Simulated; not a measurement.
# SiAsH₃ (singlet): correlated methods under varied settings

What do other methods and options give for SiAsH₃ (singlet) at this geometry, and how long do they take?

The runs use an electronic-structure code, Gaussian basis; the settings change from run to run.

27 further runs of the same task are left out: 12 that didn't finish, 15 set aside as unsound or not needed.

## Step 1: The system

The geometry is a PBE0/def2-TZVP stationary point (not a proven minimum) of the parent state, kept for this charge and spin. No spin-orbit coupling is included. The filled d shell of As may be among the frozen orbitals whatever the setting's name suggests; the logs give the count.

5 atoms, charge 0, spin multiplicity 1.

Atoms are counted from 1 here; the program's logs count them from 0.

Bond lengths: Si1–As2 2.344 Å, Si1–H3 1.496 Å, As2–H4 1.522 Å, As2–H5 1.522 Å. Angles: As2–Si1–H3 114.4°, Si1–As2–H4 97.3°, Si1–As2–H5 97.3°, H4–As2–H5 92.9°.

## Step 2: MP2 on RHF/def2-SVPD

Contents of in.yaml:

```yaml
crystal:
  periodic: [false, false, false]
  atoms:
    - {symbol: Si, position_ang: [0.000000, 0.139300, 1.693106]}
    - {symbol: As, position_ang: [0.000000, -0.062043, -0.642439]}
    - {symbol: H, position_ang: [0.000000, -1.165176, 2.425283]}
    - {symbol: H, position_ang: [1.102624, 0.947723, -0.924517]}
    - {symbol: H, position_ang: [-1.102625, 0.947723, -0.924517]}
basis:
  gaussian: {orbitals: def2-SVPD}
magnetization: {spin_polarized: false}
correlation: {method: mp2, electrons: outside_noble_gas}
```

The run is started by

```console
> dft run in.yaml --threads 1 --pin off --events-out ev --progress --plain --max-ram 2393MiB
```

The program printed:

```text
Functional definition: HF
  name "HF"
  cite "Fock, Z. Phys. 61, 126 (1930) doi:10.1007/BF01340294"
  parent pbe
  exchange = exact_x
  correlation = 0
829 factors; integrals over basis functions are off by at most 1.2e-3 eV
mean field evaluation 1: about -68692.4142 eV, gradient 1.1e1 eV
mean field evaluation 2: about -68692.4302 eV, gradient 1.1e1 eV
mean field evaluation 4: about -68693.1873 eV, gradient 1.3e0 eV
mean field evaluation 8: about -68693.2030 eV, gradient 3.3e-4 eV
mean field -68693.20298548 eV, -2524.4286477910 hartree, gradient 6.1e-6 eV, S^2 0.000000; 0 other end points of the search recorded, 0 dependent functions left out; unrestricted orbitals would lower it
mean field evaluation 16: about -68693.5839 eV, gradient 2.5e-2 eV
19 core orbitals not correlated: weight in the atoms' cores, before any rotation towards them, 1.000 or more for the frozen orbitals, at most 0.000 for the correlated occupied ones
reference -68693.20298548 eV, -2524.4286477910 hartree; 6, 6 occupied and 61, 61 virtual orbitals, 829 factors
second order -5.53417900 eV of doubles, -0.00000000 eV of singles
Total energy: -68698.73716448 eV, -2524.6320251180 hartree
```

Run time: 3.6 s. Hardware: 1 thread of Intel Xeon at 2.50GHz, shared host.

## Step 3: CCSD/cc-pVDZ

Edit in.yaml of step 2 so:

```diff
@@ -9,4 +9,7 @@
 basis:
-  gaussian: {orbitals: def2-SVPD}
+  gaussian: {orbitals: cc-pVDZ}
 magnetization: {spin_polarized: false}
-correlation: {method: mp2, electrons: outside_noble_gas}
+hamiltonian: {xc: {name: PBE0}}
+correlation: {method: ccsd, electrons: valence}
+scf: {lower_state_search: full}
+output: {forces: true}
```

Launched as before.

The program printed, shortened:

```text
Functional definition: PBE0
  name "PBE0"
  cite "Adamo & Barone, J. Chem. Phys. 110, 6158 (1999) doi:10.1063/1.478522"
  cite "Perdew, Burke & Ernzerhof, Phys. Rev. Lett. 77, 3865 (1996) doi:10.1103/PhysRevLett.77.3865"
  parent pbe
[...]
643 factors; integrals over basis functions are off by at most 1.1e-3 eV
[...]
mean field -68753.79316914 eV, -2526.6552959711 hartree, gradient 1.9e-6 eV, S^2 0.000000; 0 other end points of the search recorded, 0 dependent functions left out; unrestricted orbitals would lower it
14 core orbitals not correlated: weight in the atoms' cores, before any rotation towards them, 1.000 or more for the frozen orbitals, at most 0.000 for the correlated occupied ones
reference -68701.99426267 eV, -2524.7517212689 hartree; 11, 11 occupied and 35, 35 virtual orbitals, 643 factors
second order -6.09144247 eV of doubles, -0.27692461 eV of singles
cycle   1  -6.92225299 eV  change   -5.6e-1 eV  update   7.6e-2
[...]
cycle  13  -7.26785202 eV  change   -1.0e-7 eV  update   7.1e-7
[...]
Total energy: -68709.26211469 eV, -2525.0188099042 hartree
Atom 0 at     0.000000     0.139300     1.693106 Å, force    -0.000000     2.160253     1.798343 eV/Å
Atom 1 at     0.000000    -0.062043    -0.642439 Å, force     0.000000    -1.414552    -1.979724 eV/Å
Atom 2 at     0.000000    -1.165176     2.425283 Å, force     0.000000    -1.009243    -0.629332 eV/Å
Atom 3 at     1.102624     0.947723    -0.924517 Å, force    -0.002062     0.131771     0.405356 eV/Å
Atom 4 at    -1.102625     0.947723    -0.924517 Å, force     0.002062     0.131771     0.405356 eV/Å
Dipole moment:     0.000000    -0.019440     0.032345 e Å
```

Run time: 13 s. Hardware: 1 thread of Intel Xeon at 2.50GHz, shared host.

From the report: correlation -7.2679 eV; T1 0.011; largest double amplitude 0.09. The orbitals are Kohn-Sham ones, so correlation energy and T1 don't compare with those on Hartree-Fock orbitals.

## Step 4: BCCD on UHF/6-31G

Edit in.yaml of step 3 so:

```diff
@@ -9,7 +9,5 @@
 basis:
-  gaussian: {orbitals: cc-pVDZ}
-magnetization: {spin_polarized: false}
-hamiltonian: {xc: {name: PBE0}}
-correlation: {method: ccsd, electrons: valence}
-scf: {lower_state_search: full}
+  gaussian: {orbitals: 6-31G}
+magnetization: {spin_polarized: true, initial_magnetization: 0}
+correlation: {method: bccd, electrons: valence}
 output: {forces: true}
```

The command is unchanged.

The program printed, shortened:

```text
Functional definition: HF
  name "HF"
  cite "Fock, Z. Phys. 61, 126 (1930) doi:10.1007/BF01340294"
  parent pbe
[...]
486 factors; integrals over basis functions are off by at most 3.2e-4 eV
[...]
mean field -68692.28789399 eV, -2524.3950187991 hartree, gradient 2.6e-6 eV, S^2 0.700505; 15 other end points of the search recorded, 0 dependent functions left out
determinant -68692.28789399 eV, -2524.3950187991 hartree, with singles and doubles -68699.30007226 eV, -2524.6527115976 hartree
determinant -68691.84015155 eV, -2524.3785645678 hartree, with singles and doubles -68699.05901898 eV, -2524.6438530529 hartree
determinant -68689.11097072 eV, -2524.2782690222 hartree, with singles and doubles -68696.43289212 eV, -2524.5473446709 hartree
determinant -68689.09123386 eV, -2524.2775437062 hartree, with singles and doubles -68696.52669652 eV, -2524.5507919189 hartree
[...]
reference -68692.28789399 eV, -2524.3950187991 hartree; 11, 11 occupied and 23, 23 virtual orbitals, 486 factors
second order -6.49185519 eV of doubles, -0.00000000 eV of singles
cycle   1  -7.01316237 eV  change    7.9e-3 eV  update   1.4e-2
[...]
cycle  17  -7.01400499 eV  change   -7.4e-8 eV  update   4.1e-7
WARN: the results are in doubt because among natural orbitals full CI differs from the method by +0.185 eV
[...]
Total energy: -68699.30189898 eV, -2524.6527787284 hartree
Atom 0 at     0.000000     0.139300     1.693106 Å, force     0.000000     1.259775     1.489160 eV/Å
Atom 1 at     0.000000    -0.062043    -0.642439 Å, force     0.000000    -0.920995    -1.496206 eV/Å
Atom 2 at     0.000000    -1.165176     2.425283 Å, force     0.000000    -0.834235     0.030122 eV/Å
Atom 3 at     1.102624     0.947723    -0.924517 Å, force     0.309215     0.247728    -0.011538 eV/Å
Atom 4 at    -1.102625     0.947723    -0.924517 Å, force    -0.309216     0.247727    -0.011538 eV/Å
Dipole moment:    -0.000000     0.078122     0.012968 e Å
In doubt: among natural orbitals full CI differs from the method by +0.185 eV
```

Wall time 43 s (1 thread of Intel Xeon at 2.50GHz, shared host).

From the report: ⟨S²⟩ of the determinant 0.701 (pure singlet: 0.00); correlation -7.0140 eV; largest double amplitude 0.16. The determinant is far from a pure spin state, so its energy mixes those of several spin states (harmless only where they are near-degenerate, as at dissociation). The program marks this result as in doubt; its last lines say why.

## Step 5: CCSDT on UHF/STO-3G

Edit in.yaml of step 4 so:

```diff
@@ -9,5 +9,4 @@
 basis:
-  gaussian: {orbitals: 6-31G}
+  gaussian: {orbitals: STO-3G}
 magnetization: {spin_polarized: true, initial_magnetization: 0}
-correlation: {method: bccd, electrons: valence}
-output: {forces: true}
+correlation: {method: ccsdt, electrons: all}
```

The command is unchanged.

The program printed, shortened:

```text
Functional definition: HF
  name "HF"
  cite "Fock, Z. Phys. 61, 126 (1930) doi:10.1007/BF01340294"
  parent pbe
[...]
428 factors; integrals over basis functions are off by at most 6.8e-8 eV
[...]
mean field -67934.60867236 eV, -2496.5508209776 hartree, gradient 3.1e-6 eV, S^2 0.501562; 7 other end points of the search recorded, 0 dependent functions left out
determinant -67934.60867236 eV, -2496.5508209776 hartree, with singles and doubles -67936.92076823 eV, -2496.6357889336 hartree
determinant -67933.54376785 eV, -2496.5116864586 hartree, with singles and doubles -67936.20929434 eV, -2496.6096427503 hartree
determinant -67934.41962960 eV, -2496.5438737843 hartree, with singles and doubles -67936.99794666 eV, -2496.6386251885 hartree
reference -67934.60867236 eV, -2496.5508209776 hartree; 25, 25 occupied and 5, 5 virtual orbitals, 428 factors
second order -1.54294162 eV of doubles, -0.00000000 eV of singles
cycle   1  -2.00039424 eV  change   -4.6e-1 eV  update   6.5e-2
[...]
cycle  25  -2.41055877 eV  change    7.3e-7 eV  update   1.1e-6
Total energy: -67937.01923113 eV, -2496.6394073786 hartree
```

Run time: 50 s. Hardware: 1 thread of Intel Xeon at 2.50GHz, shared host.

From the report: ⟨S²⟩ of the determinant 0.502 (pure singlet: 0.00); correlation -2.4106 eV; T1 0.048; largest double amplitude 0.11. The determinant is far from a pure spin state, so its energy mixes those of several spin states (harmless only where they are near-degenerate, as at dissociation).

## Step 6: BCCD(T)/cc-pVDZ

Edit in.yaml of step 5 so:

```diff
@@ -9,4 +9,7 @@
 basis:
-  gaussian: {orbitals: STO-3G}
+  gaussian: {orbitals: cc-pVDZ}
 magnetization: {spin_polarized: true, initial_magnetization: 0}
-correlation: {method: ccsdt, electrons: all}
+hamiltonian: {xc: {name: PBE0}}
+correlation: {method: bccd_t, electrons: outside_noble_gas}
+accuracy: high
+output: {forces: true}
```

Same command.

The program printed, shortened:

```text
Functional definition: PBE0
  name "PBE0"
  cite "Adamo & Barone, J. Chem. Phys. 110, 6158 (1999) doi:10.1063/1.478522"
  cite "Perdew, Burke & Ernzerhof, Phys. Rev. Lett. 77, 3865 (1996) doi:10.1103/PhysRevLett.77.3865"
  parent pbe
[...]
1304 factors; integrals over basis functions are off by at most 4.5e-9 eV
[...]
mean field -68753.94578428 eV, -2526.6609044740 hartree, gradient 2.3e-8 eV, S^2 0.597704; 7 other end points of the search recorded, 0 dependent functions left out
19 core orbitals not correlated: weight in the atoms' cores, before any rotation towards them, 1.000 or more for the frozen orbitals, at most 0.000 for the correlated occupied ones
reference -68702.31105675 eV, -2524.7633632366 hartree; 6, 6 occupied and 35, 35 virtual orbitals, 1304 factors
second order -5.22556808 eV of doubles, -0.20200919 eV of singles
cycle   1  -6.06507692 eV  change   -6.4e-1 eV  update   6.8e-2
[...]
cycle  35  -6.37654241 eV  change  -3.9e-10 eV  update  4.1e-10
perturbative correction -0.19068093 eV, -0.0070073948 hartree
[...]
Total energy: -68708.87828009 eV, -2525.0047042428 hartree
Atom 0 at     0.000000     0.139300     1.693106 Å, force    -0.000000     2.378889     1.981840 eV/Å
Atom 1 at     0.000000    -0.062043    -0.642439 Å, force     0.000000    -1.728472    -2.163312 eV/Å
Atom 2 at     0.000000    -1.165176     2.425283 Å, force     0.000000    -1.120842    -0.663827 eV/Å
Atom 3 at     1.102624     0.947723    -0.924517 Å, force     0.077188     0.235213     0.422650 eV/Å
Atom 4 at    -1.102625     0.947723    -0.924517 Å, force    -0.077188     0.235213     0.422650 eV/Å
Dipole moment:     0.000000    -0.029638     0.032956 e Å
```

Wall time 1.7 min (1 thread of Intel Xeon at 2.50GHz, shared host); peak memory 0.45 GiB.

From the report: ⟨S²⟩ of the determinant 0.598 (pure singlet: 0.00); correlation -6.5672 eV; largest double amplitude 0.08. The determinant is far from a pure spin state, so its energy mixes those of several spin states (harmless only where they are near-degenerate, as at dissociation).

## Step 7: The runs in one table

Where basis and cores are those of an earlier RCCSDT(Q)/cc-pVDZ run (-68709.0758 eV), and the state is the same kind, the miss against it is given. † marks a result that the program doubts.

| level | correlated | functions | energy (eV) | from RCCSDT(Q) (meV) | time |
| --- | --- | --- | --- | --- | --- |
| MP2 on RHF/def2-SVPD | outside noble gas | 86 | -68698.7372 |  | 3.6 s |
| CCSD/cc-pVDZ (on PBE0 orbitals) | valence | 60 | -68709.2621 |  | 13 s |
| BCCD on UHF/6-31G † | valence | 48 | -68699.3019 |  | 43 s |
| CCSDT on UHF/STO-3G | all | 30 | -67937.0192 |  | 50 s |
| BCCD(T)/cc-pVDZ (on PBE0 orbitals) | outside noble gas | 60 | -68708.8783 | 197.5 | 1.7 min |

## Step 8: Summary of results

| quantity | value |
| --- | --- |
| runs | 5 |
| quickest | MP2 on RHF/def2-SVPD, 3.6 s |
| slowest | BCCD(T)/cc-pVDZ (on PBE0 orbitals), 1.7 min |

What this shows: Total energies in different bases, with other cores or another treatment of relativity can't be set against each other. BCCD(T)/cc-pVDZ (on PBE0 orbitals) took 29 times as long as MP2 on RHF/def2-SVPD; the jobs differ in more than the method. Cores frozen from Kohn-Sham orbitals shift the total energy.
